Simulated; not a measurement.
# YB6 (Pm-3m): equation of state

Aim: the bulk modulus of YB6 (Pm-3m) from energies at several volumes around the relaxed one, with shape and atoms relaxed at each.

Method: DFT PBE, scalar-relativistic, plane waves, PAW.

### 1 Starting point

It takes space group Pm-3m (No. 221, cubic). The conventional cell has a = 4.098 Å, b = 4.098 Å, c = 4.098 Å, α = 90.00°, β = 90.00°, γ = 90.00°. Around Y (site symmetry m-3m) lie 24 B at 3.01 Å. B (site symmetry 4mm) has 5 B at 1.63 to 1.74 Å as nearest neighbours.

Coordinates:

```
CELL_PARAMETERS angstrom
4.09777 0.00000 0.00000
0.00000 4.09777 0.00000
0.00000 0.00000 4.09777
ATOMIC_POSITIONS crystal
Y 0.00000 0.00000 0.00000
B 0.19894 0.50000 0.50000
B 0.50000 0.19894 0.50000
B 0.80106 0.50000 0.50000
B 0.50000 0.80106 0.50000
B 0.50000 0.50000 0.19894
B 0.50000 0.50000 0.80106
```

This cell comes from an earlier session at PBE: 9.830 Å³/atom at -0.03 GPa, on a 8×8×8 mesh.

Volume factors to run: 0.980, 1.020, 0.960, 1.040.

### 2 Scaling the volume by 0.980

Contents of input.yaml:

```yaml
crystal:
  lattice:
    - [4.0702666558, 0.0, 0.0]
    - [0.0, 4.0702666558, 0.0]
    - [0.0, 0.0, 4.0702666558]
  atoms:
    - { symbol: "Y", position: [0.0, 0.0, 0.0] }
    - { symbol: B, position: [0.1989356107, 0.5, 0.5] }
    - { symbol: B, position: [0.5, 0.1989356107, 0.5] }
    - { symbol: B, position: [0.8010643893, 0.5, 0.5] }
    - { symbol: B, position: [0.5, 0.8010643893, 0.5] }
    - { symbol: B, position: [0.5, 0.5, 0.1989356107] }
    - { symbol: B, position: [0.5, 0.5, 0.8010643893] }
basis:
  ecutwfc: 420
  ecutrho_ratio: 4
kpoints:
  mp_grid: { grid: [8, 8, 8] }
hamiltonian:
  xc: pbe
scf:
  occupations: { method: gaussian, width: 0.05 }
output:
  forces: true
  stress: true
  eigenvalues: true
relax:
  f_tol: 0.01
  max_steps: 40
```

Started as:

```bash
> dft run input.yaml --threads 2 --pin off --max-ram 5120MiB --backend cpu --events-out ev --progress --plain --runs-dir out
```

Output, shortened:

```text
Warning: output.stress: scf.convergence.dr2_threshold = 1e-7 eV (the SCF's general default) is looser than the 7e-10 eV advised for a printed stress (1e-10 eV for each atom of the cell: 7). What an SCF threshold leaves in a stress goes as its square root, and in the free energy as the [...]
Warning: RAYON_NUM_THREADS=2 ignored (pool sized by the plan → 2); use --threads N
[...]
Pseudopotentials: kind: paw
Pseudopotential: Y, paw, valence charge 11, recommended cutoff 420 eV (normal), Y.paw
Pseudopotential: B, paw, valence charge 3, recommended cutoff 420 eV (normal), B.paw
Functional definition: PBE
[...]
Crystal: 7 atoms, lattice volume = 67.432 Å³
Basis set: ecut = 420 eV, 1357 PW (Γ), exchange–correlation on 60×60×60 points (8 copies of the dense FFT grid, shifted against one another)
Bands: 22, of which v1, the nominal top of the filled ones, is band 15 counted from 1 (14 counted from 0)
Symmetry: 48 space group operations
Space group: Pm-3m (ITA 221), of the structure as read, at distance tolerance 4.1e-5 Å
k-points: 35 of 512
[...]
SCF iter   1: F=—  HF=-4786.980333 eV  |F-HF|=—  |Δ(HF+E_count)|=         —  Δρ=2.87e-3  dr2=6.38e-3  ethr=1.77e-3  ⟨swp⟩=6.3  Hψ=3937  notcnv=0
[...]
relax step   1: F+E_penalty+E_count = -4786.97963323 eV  Δ(F+E_penalty+E_count) = +0.000e0 eV  max|allowed force component| = 7.618e-2 eV/Å  Δτ_max = 0.0000 Å  (6 SCF iters, dr2 threshold 2.50e-6 eV, accepted)
[...]
SCF converged after 3 iterations
Free energy (F): -4786.979866 eV
[...]
E sigma→0 (E₀):  -4786.979533 eV
Entropy (-TS):   -0.000665 eV (-0.095 meV/atom)
Fermi energy:    11.756061 eV
[...]
--- Forces (eV/Å), atoms counted from 1 ---
  atom   1  Y     -0.00000000     0.00000000    -0.00000000
  atom   2  B      0.00020601     0.00000000     0.00000000
  atom   3  B     -0.00000000     0.00020601     0.00000000
  atom   4  B     -0.00020601    -0.00000000     0.00000000
  atom   5  B      0.00000000    -0.00020601     0.00000000
  atom   6  B      0.00000000     0.00000000     0.00020601
  atom   7  B      0.00000000     0.00000000    -0.00020601
[...]
--- Stress (GPa, compression-positive) ---
        3.575977      -0.000000       0.000000
        0.000000       3.575977       0.000000
        0.000000       0.000000       3.575977
  P = ⅓ Tr σ = 3.5760 GPa (35.760 kbar)
--- Band table (eV; the first three rows and the last of 35) ---
  k-point 0: bands = ["-32.3735", "-12.3061", "-12.3061", "-12.3061", "-4.4083", "3.1095", "3.6280", "3.6280", "3.6280", "4.6150", "4.6150", "9.7715", "9.7715", "9.7715", "12.7946", "12.7946", "12.8652", "12.8652", "12.8652", "14.8565", "14.8565", "14.8565"]
[...]
--- Relaxed structure (3 steps of the walk, 3 accepted, 0 SCFs on fresh bases) ---
  F+E_penalty+E_count = -4786.97986559 eV   max|allowed force component| = 2.060e-4 eV/Å
  atoms:
    - { symbol: Y, position: [-1.5221216469449674e-20, -1.5221216469449665e-20, 7.393288431894133e-36] }
    - { symbol: B, position: [0.1986850602801058, 0.5, 0.5] }
    - { symbol: B, position: [0.5, 0.1986850602801058, 0.5] }
    - { symbol: B, position: [0.8013149397198942, 0.5, 0.5] }
    - { symbol: B, position: [0.5, 0.8013149397198942, 0.5] }
    - { symbol: B, position: [0.5, 0.5, 0.1986850602801058] }
    - { symbol: B, position: [0.5, 0.5, 0.8013149397198942] }
```

Run time: 4.3 s. Hardware: 2 threads of Arm Neoverse V1, shared host; peak memory 0.36 GiB.

How the relaxation went:

```csv
step,energy from step 1 (meV/atom),largest force component (eV/Å)
1,0.0,0.076
2,0.0,0.039
3,0.0,0.000
```

Step 1 is the start.

In short: volume 9.633 Å³/atom, pressure 3.58 GPa, no gap.

### 3 Volume × 1.020

Changes to input.yaml since step 2:

```diff
@@ -2,5 +2,5 @@
   lattice:
-    - [4.0702666558, 0.0, 0.0]
-    - [0.0, 4.0702666558, 0.0]
-    - [0.0, 0.0, 4.0702666558]
+    - [4.1249076277, 0.0, 0.0]
+    - [0.0, 4.1249076277, 0.0]
+    - [0.0, 0.0, 4.1249076277]
   atoms:
```

Started as:

```bash
> dft run input.yaml --threads 2 --pin off --max-ram 5120MiB --backend cpu --events-out ev --progress --plain --runs-dir out
```

Output, shortened:

```text
Warning: output.stress: scf.convergence.dr2_threshold = 1e-7 eV (the SCF's general default) is looser than the 7e-10 eV advised for a printed stress (1e-10 eV for each atom of the cell: 7). What an SCF threshold leaves in a stress goes as its square root, and in the free energy as the [...]
Warning: RAYON_NUM_THREADS=2 ignored (pool sized by the plan → 2); use --threads N
[...]
[... 4 set-up lines as earlier in the session ...]
[...]
Crystal: 7 atoms, lattice volume = 70.185 Å³
Basis set: ecut = 420 eV, 1357 PW (Γ), exchange–correlation on 60×60×60 points (8 copies of the dense FFT grid, shifted against one another)
Bands: 22, of which v1, the nominal top of the filled ones, is band 15 counted from 1 (14 counted from 0)
[... 2 set-up lines as earlier in the session ...]
k-points: 35 of 512
[...]
  atom   7  B     -0.00000000    -0.00000000     0.00011937
[...]
--- Stress (GPa, compression-positive) ---
       -3.321235       0.000000       0.000000
        0.000000      -3.321235       0.000000
       -0.000000       0.000000      -3.321235
  P = ⅓ Tr σ = -3.3212 GPa (-33.212 kbar)
--- Band table (eV; the first three rows and the last of 35) ---
  k-point 0: bands = ["-32.9968", "-12.9161", "-12.9161", "-12.9161", "-4.6328", "2.8244", "3.2550", "3.2550", "3.2550", "4.2268", "4.2268", "9.3120", "9.3120", "9.3120", "12.2299", "12.2299", "12.3799", "12.3799", "12.3799", "14.1909", "14.1909", "14.1909"]
[...]
--- Relaxed structure (3 steps of the walk, 3 accepted, 0 SCFs on fresh bases) ---
  F+E_penalty+E_count = -4786.98016601 eV   max|allowed force component| = 1.194e-4 eV/Å
  atoms:
    - { symbol: Y, position: [-7.509793606075701e-21, -7.509793606076383e-21, -3.754896803038228e-21] }
    - { symbol: B, position: [0.19919198496551907, 0.5, 0.5] }
    - { symbol: B, position: [0.5, 0.19919198496551907, 0.5] }
    - { symbol: B, position: [0.800808015034481, 0.5, 0.5] }
    - { symbol: B, position: [0.5, 0.800808015034481, 0.5] }
    - { symbol: B, position: [0.5, 0.5, 0.19919198496551907] }
    - { symbol: B, position: [0.5, 0.5, 0.800808015034481] }
```

It took 4.4 s on 2 threads of Arm Neoverse V1, shared host; peak memory 0.36 GiB.

Relaxation path:

```csv
step,energy from step 1 (meV/atom),largest force component (eV/Å)
1,0.0,0.071
2,0.0,0.037
3,0.0,0.000
```

Step 1 is the start. The run keeps the 48 symmetry operations that it found, so it can't reach a distortion that breaks them.

Read off: volume 10.026 Å³/atom, pressure -3.32 GPa, metallic.

### 4 Scaling the volume by 0.960

Contents of input.yaml:

```yaml
crystal:
  lattice:
    - [4.0423872421, 0.0, 0.0]
    - [0.0, 4.0423872421, 0.0]
    - [0.0, 0.0, 4.0423872421]
  atoms:
    - { symbol: "Y", position: [0.0, 0.0, 0.0] }
    - { symbol: B, position: [0.1986850603, 0.5, 0.5] }
    - { symbol: B, position: [0.5, 0.1986850603, 0.5] }
    - { symbol: B, position: [0.8013149397, 0.5, 0.5] }
    - { symbol: B, position: [0.5, 0.8013149397, 0.5] }
    - { symbol: B, position: [0.5, 0.5, 0.1986850603] }
    - { symbol: B, position: [0.5, 0.5, 0.8013149397] }
basis:
  ecutwfc: 420
  ecutrho_ratio: 4
kpoints:
  mp_grid: { grid: [8, 8, 8] }
hamiltonian:
  xc: pbe
scf:
  occupations: { method: gaussian, width: 0.05 }
output:
  forces: true
  stress: true
  eigenvalues: true
relax:
  f_tol: 0.01
  max_steps: 40
```

Started as:

```bash
> dft run input.yaml --threads 2 --pin off --max-ram 5120MiB --backend cpu --events-out ev --progress --plain --runs-dir out
```

Output, shortened:

```text
Warning: output.stress: scf.convergence.dr2_threshold = 1e-7 eV (the SCF's general default) is looser than the 7e-10 eV advised for a printed stress (1e-10 eV for each atom of the cell: 7). What an SCF threshold leaves in a stress goes as its square root, and in the free energy as the [...]
Warning: RAYON_NUM_THREADS=2 ignored (pool sized by the plan → 2); use --threads N
[...]
[... 4 set-up lines as earlier in the session ...]
[...]
Crystal: 7 atoms, lattice volume = 66.056 Å³
Basis set: ecut = 420 eV, 1309 PW (Γ), exchange–correlation on 60×60×60 points (8 copies of the dense FFT grid, shifted against one another)
Bands: 22, of which v1, the nominal top of the filled ones, is band 15 counted from 1 (14 counted from 0)
[... 1 set-up line as earlier in the session ...]
Space group: Pm-3m (ITA 221), of the structure as read, at distance tolerance 4.0e-5 Å
k-points: 35 of 512
[...]
  atom   7  B      0.00000000     0.00000000    -0.00018115
[...]
--- Stress (GPa, compression-positive) ---
        7.531258      -0.000000       0.000000
        0.000000       7.531258      -0.000000
        0.000000       0.000000       7.531258
  P = ⅓ Tr σ = 7.5313 GPa (75.313 kbar)
--- Band table (eV; the first three rows and the last of 35) ---
  k-point 0: bands = ["-32.0462", "-11.9861", "-11.9861", "-11.9861", "-4.2885", "3.2612", "3.8252", "3.8252", "3.8252", "4.8212", "4.8212", "10.0134", "10.0134", "10.0134", "13.0925", "13.0925", "13.1219", "13.1219", "13.1219", "15.2071", "15.2071", "15.2071"]
[...]
--- Relaxed structure (3 steps of the walk, 3 accepted, 0 SCFs on fresh bases) ---
  F+E_penalty+E_count = -4786.93238799 eV   max|allowed force component| = 1.812e-4 eV/Å
  atoms:
    - { symbol: Y, position: [-7.663096846719982e-21, -7.663096846719935e-21, -3.8315484233599344e-21] }
    - { symbol: B, position: [0.19844508976754183, 0.5, 0.5] }
    - { symbol: B, position: [0.5, 0.19844508976754183, 0.5] }
    - { symbol: B, position: [0.8015549102324582, 0.5, 0.5] }
    - { symbol: B, position: [0.5, 0.8015549102324582, 0.5] }
    - { symbol: B, position: [0.5, 0.5, 0.19844508976754183] }
    - { symbol: B, position: [0.5, 0.5, 0.8015549102324582] }
```

Run time: 4.3 s. Hardware: 2 threads of Arm Neoverse V1, shared host; peak memory 0.36 GiB.

The steps of the relaxation:

```csv
step,energy from step 1 (meV/atom),largest force component (eV/Å)
1,0.0,0.077
2,0.0,0.039
3,0.0,0.000
```

Step 1 is the start. The run keeps the 48 symmetry operations that it found, so it can't reach a distortion that breaks them.

This gives: volume 9.437 Å³/atom, pressure 7.53 GPa, a metal on this mesh.

### 5 Volume × 1.040

Contents of input.yaml:

```yaml
crystal:
  lattice:
    - [4.1516934927, 0.0, 0.0]
    - [0.0, 4.1516934927, 0.0]
    - [0.0, 0.0, 4.1516934927]
  atoms:
    - { symbol: "Y", position: [0.0, 0.0, 0.0] }
    - { symbol: B, position: [0.199191985, 0.5, 0.5] }
    - { symbol: B, position: [0.5, 0.199191985, 0.5] }
    - { symbol: B, position: [0.800808015, 0.5, 0.5] }
    - { symbol: B, position: [0.5, 0.800808015, 0.5] }
    - { symbol: B, position: [0.5, 0.5, 0.199191985] }
    - { symbol: B, position: [0.5, 0.5, 0.800808015] }
basis:
  ecutwfc: 420
  ecutrho_ratio: 4
kpoints:
  mp_grid: { grid: [8, 8, 8] }
hamiltonian:
  xc: pbe
scf:
  occupations: { method: gaussian, width: 0.05 }
output:
  forces: true
  stress: true
  eigenvalues: true
relax:
  f_tol: 0.01
  max_steps: 40
```

Started as:

```bash
> dft run input.yaml --threads 2 --pin off --max-ram 5120MiB --backend cpu --events-out ev --progress --plain --runs-dir out
```

Output, shortened:

```text
Warning: output.stress: scf.convergence.dr2_threshold = 1e-7 eV (the SCF's general default) is looser than the 7e-10 eV advised for a printed stress (1e-10 eV for each atom of the cell: 7). What an SCF threshold leaves in a stress goes as its square root, and in the free energy as the [...]
Warning: RAYON_NUM_THREADS=2 ignored (pool sized by the plan → 2); use --threads N
[...]
[... 4 set-up lines as earlier in the session ...]
[...]
Crystal: 7 atoms, lattice volume = 71.561 Å³
Basis set: ecut = 420 eV, 1365 PW (Γ), exchange–correlation on 60×60×60 points (8 copies of the dense FFT grid, shifted against one another)
Bands: 22, of which v1, the nominal top of the filled ones, is band 15 counted from 1 (14 counted from 0)
[... 1 set-up line as earlier in the session ...]
Space group: Pm-3m (ITA 221), of the structure as read, at distance tolerance 4.2e-5 Å
k-points: 35 of 512
[...]
        0.000000       0.000000      -6.323349
  P = ⅓ Tr σ = -6.3233 GPa (-63.233 kbar)
--- Band table (eV; the first three rows and the last of 35) ---
  k-point 0: bands = ["-33.2934", "-13.2068", "-13.2068", "-13.2068", "-4.7385", "2.6895", "3.0783", "3.0783", "3.0783", "4.0437", "4.0437", "9.0931", "9.0931", "9.0931", "11.9618", "11.9618", "12.1500", "12.1500", "12.1500", "13.8747", "13.8747", "13.8747"]
[...]
--- Relaxed structure (3 steps of the walk, 3 accepted, 0 SCFs on fresh bases) ---
  F+E_penalty+E_count = -4786.93869129 eV   max|allowed force component| = 1.169e-4 eV/Å
  atoms:
    - { symbol: Y, position: [-1.8653354939752274e-20, -1.8653354939752265e-20, 3.092601364999021e-35] }
    - { symbol: B, position: [0.19945901646294092, 0.5000000000000001, 0.5000000000000001] }
    - { symbol: B, position: [0.5000000000000001, 0.19945901646294092, 0.5000000000000001] }
    - { symbol: B, position: [0.8005409835370593, 0.5000000000000001, 0.5000000000000001] }
    - { symbol: B, position: [0.5000000000000001, 0.8005409835370593, 0.5000000000000001] }
    - { symbol: B, position: [0.5000000000000001, 0.5000000000000001, 0.19945901646294092] }
    - { symbol: B, position: [0.5000000000000001, 0.5000000000000001, 0.8005409835370593] }
```

It took 4.4 s on 2 threads of Arm Neoverse V1, shared host; peak memory 0.36 GiB.

How the relaxation went:

```csv
step,energy from step 1 (meV/atom),largest force component (eV/Å)
1,0.0,0.070
2,0.0,0.038
3,0.0,0.000
```

Step 1 is the start. The run keeps the 48 symmetry operations that it found, so it can't reach a distortion that breaks them.

Read off: volume 10.223 Å³/atom, pressure -6.32 GPa, no gap.

### 6 Energy and pressure against volume

Energies have the smearing extrapolated to zero and count from the lowest point.

```csv
volume (Å³/atom),energy (meV/atom),pressure (GPa),gap (eV)
9.437,8.93,7.53,metal
9.633,2.14,3.58,metal
9.830,0.00,-0.03,metal
10.026,2.10,-3.32,metal
10.223,8.03,-6.32,metal
```

volume (Å³/atom), energy (meV/atom) and a bar:
```
     9.44        8.9 ##############################
     9.63        2.1 #######
     9.83        0.0 
    10.03        2.1 #######
    10.22        8.0 ###########################
```

### 7 Outcome

```
          quantity           value
                V0   9.828 Å³/atom
                B0         172 GPa
               B0′             3.8
scatter of the fit  0.004 meV/atom
```

A third-order Birch–Murnaghan fit puts the minimum at 9.83 Å³/atom with a bulk modulus of 172 GPa. One per cent of compression takes about 1.7 GPa. These are values at 0 K without zero-point motion.
